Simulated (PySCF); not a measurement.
# TeC at other levels of theory, part 2 of 2

PySCF 2.14.0; each run moves one setting of the base script, with the edits that it forces. Earlier steps stand in the parts before.

### 3 Mn15 (RKS)

Run 1 changes functional: none (Hartree–Fock) → mn15; SCF type: RHF → RKS; step after the SCF: optimize → analyze.

input.py reads:

```python
from pyscf import gto, dft

mol = gto.M(
    atom='Te 0 0 0; C 0 0 2.131',
    basis='lanl2dz',
    ecp={'Te': 'lanl2dz'},
    charge=0,
    spin=0,
    verbose=4,
)
mf = dft.RKS(mol, xc='mn15')
mf.kernel()
mf.mulliken_pop()
mf.dip_moment()
print('orbital energies (hartree):', mf.mo_energy[..., max(0, mol.nelec[1]-3):mol.nelec[0]+3].round(4))
```

Command:

```bash
OMP_NUM_THREADS=1 python input.py
```

What it wrote:

```text
[... 20 set-up lines left out, the same as in an earlier log ...]
******** <class 'pyscf.dft.rks.RKS'> ********
method = RKS
[... 12 set-up lines left out, the same as in an earlier log ...]
XC library pyscf.dft.libxc version 7.0.0
    S. Lehtola, C. Steigemann, M. J.T. Oliveira, and M. A.L. Marques.,  SoftwareX 7, 1–5 (2018)
XC functionals = mn15
    H. S. Yu, X. He, S. L. Li, and D. G. Truhlar.,  Chem. Sci. 7, 5032-5051 (2016)
    H. S. Yu, X. He, S. L. Li, and D. G. Truhlar.,  Chem. Sci. 7, 5032-5051 (2016)
radial grids:
    Treutler-Ahlrichs [JCP 102, 346 (1995); DOI:10.1063/1.469408] (M4) radial grids
[... 1 set-up line left out, the same as in an earlier log ...]
becke partition: Becke, JCP 88, 2547 (1988); DOI:10.1063/1.454033
pruning grids: <function nwchem_prune>
grids dens level: 3
symmetrized grids: False
atomic radii adjust function: <function treutler_atomic_radii_adjust>
small_rho_cutoff = 0
[... 2 set-up lines left out, the same as in an earlier log ...]
tot grids = 36080
init E= -41.9075937141015
  HOMO = -0.14234002146491  LUMO = -0.01767347161283  gap/eV = 3.39235
cycle= 1 E= -45.0553353310233  delta_E= -3.15  |g|= 1.37  |ddm|= 3.26
  HOMO = -0.0201774968878219  LUMO = 0.107994182039656  gap/eV = 3.48773
cycle= 2 E= -44.0235740999323  delta_E= 1.03  |g|= 1.64  |ddm|= 7.76
  HOMO = -0.294155744116592  LUMO = -0.139389207762431  gap/eV = 4.21141
cycle= 3 E= -45.856142224127  delta_E= -1.83  |g|= 0.339  |ddm|=  7.3
  HOMO = -0.290130545539584  LUMO = -0.0868462386591229  gap/eV = 5.53165
cycle= 4 E= -45.8921613640849  delta_E= -0.036  |g|= 0.128  |ddm|= 0.275
  HOMO = -0.305852758376379  LUMO = -0.104496518784477  gap/eV = 5.47918
cycle= 5 E= -45.8974003126358  delta_E= -0.00524  |g|= 0.0621  |ddm|= 0.0941
  HOMO = -0.302469206978277  LUMO = -0.101204849799643  gap/eV = 5.47668
cycle= 6 E= -45.8986817154686  delta_E= -0.00128  |g|= 0.0192  |ddm|= 0.0405
  HOMO = -0.302399474535589  LUMO = -0.100953987571813  gap/eV = 5.48161
cycle= 7 E= -45.8988146575157  delta_E= -0.000133  |g|= 0.00257  |ddm|= 0.0154
  HOMO = -0.302463619664108  LUMO = -0.10094907436978  gap/eV = 5.48349
cycle= 8 E= -45.8988180397506  delta_E= -3.38e-06  |g|= 0.000752  |ddm|= 0.00535
  HOMO = -0.302492430991794  LUMO = -0.100946747931619  gap/eV = 5.48434
cycle= 9 E= -45.8988182787512  delta_E= -2.39e-07  |g|= 5.69e-05  |ddm|= 0.00125
  HOMO = -0.302493422412321  LUMO = -0.100954515405268  gap/eV = 5.48415
cycle= 10 E= -45.8988182799335  delta_E= -1.18e-09  |g|= 1.77e-06  |ddm|= 6e-05
  HOMO = -0.302493269264071  LUMO = -0.100954399656973  gap/eV = 5.48415
cycle= 11 E= -45.898818279935  delta_E= -1.49e-12  |g|= 6.51e-08  |ddm|= 3.63e-06
  HOMO = -0.302493265120019  LUMO = -0.100954402866837  gap/eV = 5.48415
Extra cycle  E= -45.898818279935  delta_E=    0  |g|= 1.84e-07  |ddm|= 2.4e-07
converged SCF energy = -45.898818279935
 ** Mulliken pop  **
pop of  0 Te 5s           0.72965
pop of  0 Te 6s           1.23860
pop of  0 Te 5px          0.75331
pop of  0 Te 5py          0.75331
pop of  0 Te 5pz          0.71730
pop of  0 Te 6px          0.68034
pop of  0 Te 6py          0.68034
pop of  0 Te 6pz          0.24774
pop of  1 C 1s            1.99835
pop of  1 C 2s            0.97895
pop of  1 C 3s            1.00072
pop of  1 C 2px           0.36526
pop of  1 C 2py           0.36526
pop of  1 C 2pz           0.90008
pop of  1 C 3px           0.20108
pop of  1 C 3py           0.20108
pop of  1 C 3pz           0.18861
 ** Mulliken atomic charges  **
charge of    0Te =      0.19940
charge of    1C =     -0.19940
Dipole moment(X, Y, Z, Debye): -0.00000, -0.00000, -1.76126
orbital energies (hartree): [-0.3213 -0.3025 -0.3025 -0.101  -0.101   0.002 ]
```

It took 2.1 s on 1 thread of Intel Xeon 6975P-C, shared host.

Result: E(SCF) = -45.898818 Eh, 11 cycles, μ = 1.76 D.

The bond length is a typed value, not an optimised one.

### 4 M062x (RKS)

Run 2 changes functional: none (Hartree–Fock) → m062x; SCF type: RHF → RKS; step after the SCF: optimize → analyze.

input.py reads:

```python
from pyscf import gto, dft

mol = gto.M(
    atom='Te 0 0 0; C 0 0 2.131',
    basis='lanl2dz',
    ecp={'Te': 'lanl2dz'},
    charge=0,
    spin=0,
    verbose=4,
)
mf = dft.RKS(mol, xc='m062x')
mf.kernel()
mf.mulliken_pop()
mf.dip_moment()
print('orbital energies (hartree):', mf.mo_energy[..., max(0, mol.nelec[1]-3):mol.nelec[0]+3].round(4))
```

Command:

```bash
OMP_NUM_THREADS=1 python input.py
```

What it wrote (excerpt; [...] marks lines left out):

```text
[lines on the frontier levels of each cycle are left out]
[... 36 set-up lines left out, the same as in an earlier log ...]
XC functionals = m062x
    Y. Zhao and D. G. Truhlar.,  Theor. Chem. Acc. 120, 215 (2008)
    Y. Zhao and D. G. Truhlar.,  Theor. Chem. Acc. 120, 215 (2008)
[... 12 set-up lines left out, the same as in an earlier log ...]
init E= -41.8809425285542
cycle= 1 E= -45.3774724640098  delta_E= -3.5  |g|= 1.13  |ddm|= 3.27
cycle= 2 E= -44.7399576196443  delta_E= 0.638  |g|= 1.29  |ddm|=  4.4
cycle= 3 E= -45.8018782303968  delta_E= -1.06  |g|= 0.624  |ddm|= 4.04
cycle= 4 E= -45.8637308541489  delta_E= -0.0619  |g|= 0.438  |ddm|= 0.226
cycle= 5 E= -45.918542872092  delta_E= -0.0548  |g|= 0.201  |ddm|= 0.226
cycle= 6 E= -45.9320972444905  delta_E= -0.0136  |g|= 0.0385  |ddm|= 0.135
cycle= 7 E= -45.9327023226611  delta_E= -0.000605  |g|= 0.00953  |ddm|= 0.0525
cycle= 8 E= -45.9327388719994  delta_E= -3.65e-05  |g|= 0.00103  |ddm|= 0.0153
cycle= 9 E= -45.9327392392295  delta_E= -3.67e-07  |g|= 0.000139  |ddm|= 0.00122
cycle= 10 E= -45.9327392462716  delta_E= -7.04e-09  |g|= 1.31e-06  |ddm|= 0.000143
cycle= 11 E= -45.9327392462728  delta_E= -1.29e-12  |g|= 7.13e-07  |ddm|= 4.51e-06
Extra cycle  E= -45.9327392462713  delta_E= 1.58e-12  |g|= 2.18e-06  |ddm|= 2.58e-06
converged SCF energy = -45.9327392462713
 ** Mulliken pop  **
pop of  0 Te 5s           0.72382
pop of  0 Te 6s           1.23715
pop of  0 Te 5px          0.74433
pop of  0 Te 5py          0.74433
pop of  0 Te 5pz          0.70754
pop of  0 Te 6px          0.68602
pop of  0 Te 6py          0.68602
pop of  0 Te 6pz          0.25291
pop of  1 C 1s            1.99922
pop of  1 C 2s            0.98078
pop of  1 C 3s            1.00767
pop of  1 C 2px           0.36368
pop of  1 C 2py           0.36368
pop of  1 C 2pz           0.88076
pop of  1 C 3px           0.20598
pop of  1 C 3py           0.20598
pop of  1 C 3pz           0.21017
 ** Mulliken atomic charges  **
charge of    0Te =      0.21790
charge of    1C =     -0.21790
Dipole moment(X, Y, Z, Debye): -0.00000, -0.00000, -1.75467
orbital energies (hartree): [-0.3378 -0.3178 -0.3178 -0.094  -0.094   0.0096]
```

Wall time 1.6 s (1 thread of Intel Xeon 6975P-C, shared host).

Result: E(SCF) = -45.932739 Eh, 11 cycles, μ = 1.75 D.

The bond length is a typed value, not an optimised one.

### 5 CASCI

Run 3 changes step after the SCF: optimize → casci; active space: none → 6 electrons in 8 orbitals.

input.py reads:

```python
from pyscf import gto, scf, mcscf

mol = gto.M(
    atom='Te 0 0 0; C 0 0 2.131',
    basis='lanl2dz',
    ecp={'Te': 'lanl2dz'},
    charge=0,
    spin=0,
    verbose=4,
)
mf = scf.RHF(mol)
mf.kernel()
mc = mcscf.CASCI(mf, 8, 6)
mc.kernel()
mc.analyze()
mf.dip_moment()
print('orbital energies (hartree):', mf.mo_energy[..., max(0, mol.nelec[1]-3):mol.nelec[0]+3].round(4))
```

Command:

```bash
OMP_NUM_THREADS=1 python input.py
```

What it wrote:

```text
[... 36 set-up lines left out, the same as in an earlier log ...]
init E= -41.2570206057701
  HOMO = -0.117023704081591  LUMO = 0.0147207555941508  gap/eV = 3.58495
cycle= 1 E= -45.4619886615243  delta_E= -4.2  |g|= 0.411  |ddm|= 3.16
  HOMO = -0.366464685353675  LUMO = 0.0206031322721783  gap/eV = 10.53265
cycle= 2 E= -45.4481847596132  delta_E= 0.0138  |g|= 0.455  |ddm|= 0.818
  HOMO = -0.361868017310544  LUMO = -0.0338456174082625  gap/eV = 8.92594
cycle= 3 E= -45.5313639921295  delta_E= -0.0832  |g|= 0.0656  |ddm|= 0.566
  HOMO = -0.351817707185751  LUMO = -0.00815915625300634  gap/eV = 9.35143
cycle= 4 E= -45.5361470173726  delta_E= -0.00478  |g|= 0.0401  |ddm|= 0.131
  HOMO = -0.354653729831415  LUMO = -0.007473565737004  gap/eV = 9.44725
cycle= 5 E= -45.5392380271075  delta_E= -0.00309  |g|= 0.0177  |ddm|= 0.18
  HOMO = -0.351689605668308  LUMO = -0.00554129879659468  gap/eV = 9.41918
cycle= 6 E= -45.5399068081585  delta_E= -0.000669  |g|= 0.00324  |ddm|= 0.12
  HOMO = -0.351864170582843  LUMO = -0.00552399928963353  gap/eV = 9.42440
cycle= 7 E= -45.5399140585732  delta_E= -7.25e-06  |g|= 0.000556  |ddm|= 0.00855
  HOMO = -0.351910109266332  LUMO = -0.00546281816490456  gap/eV = 9.42731
cycle= 8 E= -45.5399143867263  delta_E= -3.28e-07  |g|= 7.34e-05  |ddm|= 0.0032
  HOMO = -0.351899306485341  LUMO = -0.00548839582534229  gap/eV = 9.42632
cycle= 9 E= -45.5399143942051  delta_E= -7.48e-09  |g|= 2.35e-05  |ddm|= 0.000433
  HOMO = -0.35189975169672  LUMO = -0.00548814779860369  gap/eV = 9.42634
cycle= 10 E= -45.5399143945285  delta_E= -3.23e-10  |g|= 1.63e-06  |ddm|= 8.69e-05
  HOMO = -0.351899368429396  LUMO = -0.00548765125152538  gap/eV = 9.42634
Extra cycle  E= -45.5399143945299  delta_E= -1.46e-12  |g|= 1.39e-06  |ddm|= 4.57e-06
converged SCF energy = -45.5399143945299

******** <class 'pyscf.mcscf.casci.CASCI'> ********
CAS (3e+3e, 8o), ncore = 3, nvir = 6
natorb = False
canonicalization = True
sorting_mo_energy = False
******** <class 'pyscf.fci.direct_spin1.FCISolver'> ********
max. cycles = 200
conv_tol = 1e-08
davidson only = False
linear dependence = 1e-12
level shift = 0.001
max iter space = 12
nroots = 1
pspace_size = 400
spin = None
Density matrix diagonal elements [1.90353806 1.87038188 1.87091904 0.13279389 0.12980784 0.07378004
 0.01639354 0.00238571]
CASCI converged
CASCI E = -45.6424128129668  E(CI) = -6.75084411092237  S^2 = 0.0000001
Natural occ [1.92590620e+00 1.88280103e+00 1.87739346e+00 1.24275985e-01
 1.20218498e-01 6.68493932e-02 1.59938800e-03 9.56045900e-04]
Natural orbital (expansion on meta-Lowdin AOs) in CAS space
               #1        #2        #3        #4        #5
0 Te 5s          0.18426   0.00000   0.00000   0.00000   0.00000
0 Te 6s          0.11852   0.00000  -0.00000  -0.00000   0.00000
0 Te 5px        -0.00000   0.58527  -0.51721  -0.33392  -0.37540
0 Te 5py        -0.00000   0.51441   0.58844   0.38001  -0.32987
0 Te 5pz        -0.63532  -0.00000   0.00000  -0.00000   0.00000
0 Te 6px        -0.00000   0.20988  -0.17388  -0.16879  -0.19769
0 Te 6py        -0.00000   0.18448   0.19783   0.19210  -0.17371
0 Te 6pz        -0.15924  -0.00000   0.00000   0.00000   0.00000
1 C 1s           0.00137   0.00000  -0.00000  -0.00000  -0.00000
1 C 2s           0.25923   0.00000   0.00000   0.00000  -0.00000
1 C 3s           0.02625  -0.00000   0.00000   0.00000   0.00000
1 C 2px         -0.00000   0.40945  -0.36287   0.52891   0.60412
1 C 2py         -0.00000   0.35987   0.41287  -0.60195   0.53082
1 C 2pz          0.67456   0.00000   0.00000  -0.00000   0.00000
1 C 3px          0.00000   0.09963  -0.08009   0.12631   0.13907
1 C 3py          0.00000   0.08757   0.09113  -0.14375   0.12220
1 C 3pz          0.00900  -0.00000  -0.00000   0.00000   0.00000
               #6        #7        #8
0 Te 5s          0.24918   0.00000   0.06876
0 Te 6s          0.13828  -0.00000   0.08334
0 Te 5px         0.00000  -0.18873  -0.00000
0 Te 5py         0.00000   0.21455  -0.00000
0 Te 5pz         0.63663  -0.00000  -0.11378
0 Te 6px        -0.00000   0.49506   0.00000
0 Te 6py        -0.00000  -0.56279   0.00000
0 Te 6pz         0.24466   0.00000   0.71842
1 C 1s           0.00111   0.00000   0.00007
1 C 2s          -0.14811   0.00000   0.01587
1 C 3s          -0.02486   0.00000   0.21988
1 C 2px          0.00000  -0.05444  -0.00000
1 C 2py          0.00000   0.06189  -0.00000
1 C 2pz          0.62554  -0.00000   0.00580
1 C 3px         -0.00000   0.39061   0.00000
1 C 3py         -0.00000  -0.44405   0.00000
1 C 3pz         -0.19944   0.00000   0.64080
<mo_coeff-mcscf|mo_coeff-hf>  1      1        0.99999999
<mo_coeff-mcscf|mo_coeff-hf>  2      2        0.99611839
<mo_coeff-mcscf|mo_coeff-hf>  3      3        0.99611839
<mo_coeff-mcscf|mo_coeff-hf>  4      4        1.00000000
<mo_coeff-mcscf|mo_coeff-hf>  5      5        1.00000000
<mo_coeff-mcscf|mo_coeff-hf>  6      6        1.00000000
<mo_coeff-mcscf|mo_coeff-hf>  7      7        1.00000000
<mo_coeff-mcscf|mo_coeff-hf>  8      8        1.00000000
<mo_coeff-mcscf|mo_coeff-hf>  9      9        1.00000000
<mo_coeff-mcscf|mo_coeff-hf>  10     10       1.00000000
<mo_coeff-mcscf|mo_coeff-hf>  11     11       1.00000000
<mo_coeff-mcscf|mo_coeff-hf>  12     12       0.95699478
<mo_coeff-mcscf|mo_coeff-hf>  13     13       0.99999856
<mo_coeff-mcscf|mo_coeff-hf>  14     14       0.96958240
<mo_coeff-mcscf|mo_coeff-hf>  15     15       0.92788508
<mo_coeff-mcscf|mo_coeff-hf>  16     16       0.99999855
<mo_coeff-mcscf|mo_coeff-hf>  17     17       0.99999997
** Largest CI components **
  [alpha occ-orbitals] [beta occ-orbitals]            CI coefficient
  [0 1 2]              [0 1 2]                         0.899883551622
  [0 1 3]              [0 1 3]                        -0.133847516404
  [0 2 4]              [0 2 4]                        -0.132656833156
 ** Mulliken pop on meta-lowdin orthogonal AOs  **
 ** Mulliken pop  **
pop of  0 Te 5s           1.56915
pop of  0 Te 6s           0.23579
pop of  0 Te 5px          1.17801
pop of  0 Te 5py          1.17941
pop of  0 Te 5pz          0.98909
pop of  0 Te 6px          0.14833
pop of  0 Te 6py          0.14627
pop of  0 Te 6pz          0.06232
pop of  1 C 1s            1.99999
pop of  1 C 2s            1.93665
pop of  1 C 3s            0.00826
pop of  1 C 2px           0.64151
pop of  1 C 2py           0.64277
pop of  1 C 2pz           1.17336
pop of  1 C 3px           0.03528
pop of  1 C 3py           0.03471
pop of  1 C 3pz           0.01910
 ** Mulliken atomic charges  **
charge of    0Te =      0.49164
charge of    1C =     -0.49164
Mulliken spin population analysis on meta-Lowdin AOs:
 ** Mulliken pop on meta-lowdin orthogonal AOs  **
 ** Mulliken pop  **
pop of  0 Te 5s           0.00000
pop of  0 Te 6s           0.00000
pop of  0 Te 5px         -0.00000
pop of  0 Te 5py         -0.00000
pop of  0 Te 5pz          0.00000
pop of  0 Te 6px         -0.00000
pop of  0 Te 6py         -0.00000
pop of  0 Te 6pz          0.00000
pop of  1 C 1s           -0.00000
pop of  1 C 2s            0.00000
pop of  1 C 3s           -0.00000
pop of  1 C 2px           0.00000
pop of  1 C 2py           0.00000
pop of  1 C 2pz          -0.00000
pop of  1 C 3px           0.00000
pop of  1 C 3py           0.00000
pop of  1 C 3pz          -0.00000
 ** Mulliken atomic charges  **
charge of    0Te =      6.00000
charge of    1C =      6.00000
spop of 0 Te 5s         0.00000
spop of 0 Te 6s         0.00000
spop of 0 Te 5px       -0.00000
spop of 0 Te 5py       -0.00000
spop of 0 Te 5pz        0.00000
spop of 0 Te 6px       -0.00000
spop of 0 Te 6py       -0.00000
spop of 0 Te 6pz        0.00000
spop of 1 C 1s         -0.00000
spop of 1 C 2s          0.00000
spop of 1 C 3s         -0.00000
spop of 1 C 2px         0.00000
spop of 1 C 2py         0.00000
spop of 1 C 2pz        -0.00000
spop of 1 C 3px         0.00000
spop of 1 C 3py         0.00000
spop of 1 C 3pz        -0.00000
Mulliken atomic spins:
spin of  0Te =     -0.00000
spin of  1C =      0.00000
Dipole moment(X, Y, Z, Debye): -0.00000, -0.00000, -1.01235
orbital energies (hartree): [-0.4191 -0.3519 -0.3519 -0.0055 -0.0055  0.0925]
```

Wall time 0.97 s (1 thread of Intel Xeon 6975P-C, shared host).

Outcome: E(SCF) = -45.539914 Eh (no change), 10 cycles, E(CAS) − E(SCF) = -0.10250 Eh, μ = 1.01 D (of the SCF density).

The bond length is a typed value, not an optimised one.

Natural occupations of the active orbitals: 1.93, 1.88, 1.88, 0.12, 0.12, 0.07, 0.00, 0.00. 4 lie more than 0.1 from a whole number, so several configurations matter.

### 6 Pbe0 (RKS)

Run 4 changes functional: none (Hartree–Fock) → pbe0; SCF type: RHF → RKS; step after the SCF: optimize → analyze.

input.py reads:

```python
from pyscf import gto, dft

mol = gto.M(
    atom='Te 0 0 0; C 0 0 2.131',
    basis='lanl2dz',
    ecp={'Te': 'lanl2dz'},
    charge=0,
    spin=0,
    verbose=4,
)
mf = dft.RKS(mol, xc='pbe0')
mf.kernel()
mf.mulliken_pop()
mf.dip_moment()
print('orbital energies (hartree):', mf.mo_energy[..., max(0, mol.nelec[1]-3):mol.nelec[0]+3].round(4))
```

Command:

```bash
OMP_NUM_THREADS=1 python input.py
```

What it wrote (excerpt; [...] marks lines left out):

```text
[lines on the frontier levels of each cycle are left out]
[... 36 set-up lines left out, the same as in an earlier log ...]
XC functionals = pbe0
    C. Adamo and V. Barone.,  J. Chem. Phys. 110, 6158 (1999)
    M. Ernzerhof and G. E. Scuseria.,  J. Chem. Phys. 110, 5029 (1999)
[... 12 set-up lines left out, the same as in an earlier log ...]
init E= -41.9924984299393
cycle= 1 E= -44.9925296344745  delta_E=   -3  |g|= 1.45  |ddm|= 3.29
cycle= 2 E= -43.4105723141553  delta_E= 1.58  |g|= 1.93  |ddm|= 10.4
cycle= 3 E= -45.9418908882649  delta_E= -2.53  |g|= 0.113  |ddm|= 9.91
cycle= 4 E= -45.9345005275722  delta_E= 0.00739  |g|= 0.178  |ddm|= 0.211
cycle= 5 E= -45.9422098022904  delta_E= -0.00771  |g|= 0.109  |ddm|= 0.0748
cycle= 6 E= -45.9466821162438  delta_E= -0.00447  |g|= 0.0083  |ddm|= 0.0968
cycle= 7 E= -45.9467067464003  delta_E= -2.46e-05  |g|= 0.000514  |ddm|= 0.00728
cycle= 8 E= -45.9467068764614  delta_E= -1.3e-07  |g|= 0.000166  |ddm|= 0.000837
cycle= 9 E= -45.9467068861342  delta_E= -9.67e-09  |g|= 2.83e-05  |ddm|= 0.00014
cycle= 10 E= -45.9467068864202  delta_E= -2.86e-10  |g|= 2.77e-07  |ddm|= 2.81e-05
Extra cycle  E= -45.9467068864197  delta_E= 5.26e-13  |g|= 1.26e-06  |ddm|= 1.34e-06
converged SCF energy = -45.9467068864197
 ** Mulliken pop  **
pop of  0 Te 5s           0.72952
pop of  0 Te 6s           1.24279
pop of  0 Te 5px          0.75319
pop of  0 Te 5py          0.75319
pop of  0 Te 5pz          0.72724
pop of  0 Te 6px          0.66456
pop of  0 Te 6py          0.66456
pop of  0 Te 6pz          0.25163
pop of  1 C 1s            1.99897
pop of  1 C 2s            0.96862
pop of  1 C 3s            1.02845
pop of  1 C 2px           0.38254
pop of  1 C 2py           0.38254
pop of  1 C 2pz           0.85979
pop of  1 C 3px           0.19971
pop of  1 C 3py           0.19971
pop of  1 C 3pz           0.19298
 ** Mulliken atomic charges  **
charge of    0Te =      0.21331
charge of    1C =     -0.21331
Dipole moment(X, Y, Z, Debye): -0.00000, -0.00000, -1.76216
orbital energies (hartree): [-0.3027 -0.2907 -0.2907 -0.1286 -0.1286 -0.0167]
```

Wall time 0.94 s (1 thread of Intel Xeon 6975P-C, shared host).

Result: E(SCF) = -45.946707 Eh, 10 cycles, μ = 1.76 D.

The bond length is a typed value, not an optimised one.

### 7 All runs together

What follows sums up all 2 parts.

```tsv
run	E(SCF) (hartree)	from base (eV)	cycles	gap (eV)	SCF dipole (D)	after the SCF
base	-45.539914	0	10	9.43	n/a	bond 1.911 Å, -0.548 eV
mn15 (RKS)	-45.898818	not comparable	11	5.48	1.76	n/a
m062x (RKS)	-45.932739	not comparable	11	6.09	1.75	n/a
CASCI	-45.539914	0.0000	10	9.43	1.01	CASCI correlation -2.789 eV
pbe0 (RKS)	-45.946707	not comparable	10	4.41	1.76	n/a
```

SCF columns refer to the geometry typed in the script.

Wall time on 1 thread of Intel Xeon 6975P-C, shared host, start-up included: base 2 s; mn15 (RKS) 2.1 s; m062x (RKS) 1.6 s; CASCI 0.97 s; pbe0 (RKS) 0.94 s.

The gap between the frontier levels is 4.4 eV with pbe0 (25 % exact exchange) and 6.1 eV with m062x (54 %): exact exchange opens it. Total energies of different functionals can't be compared with each other; differences within one functional can.
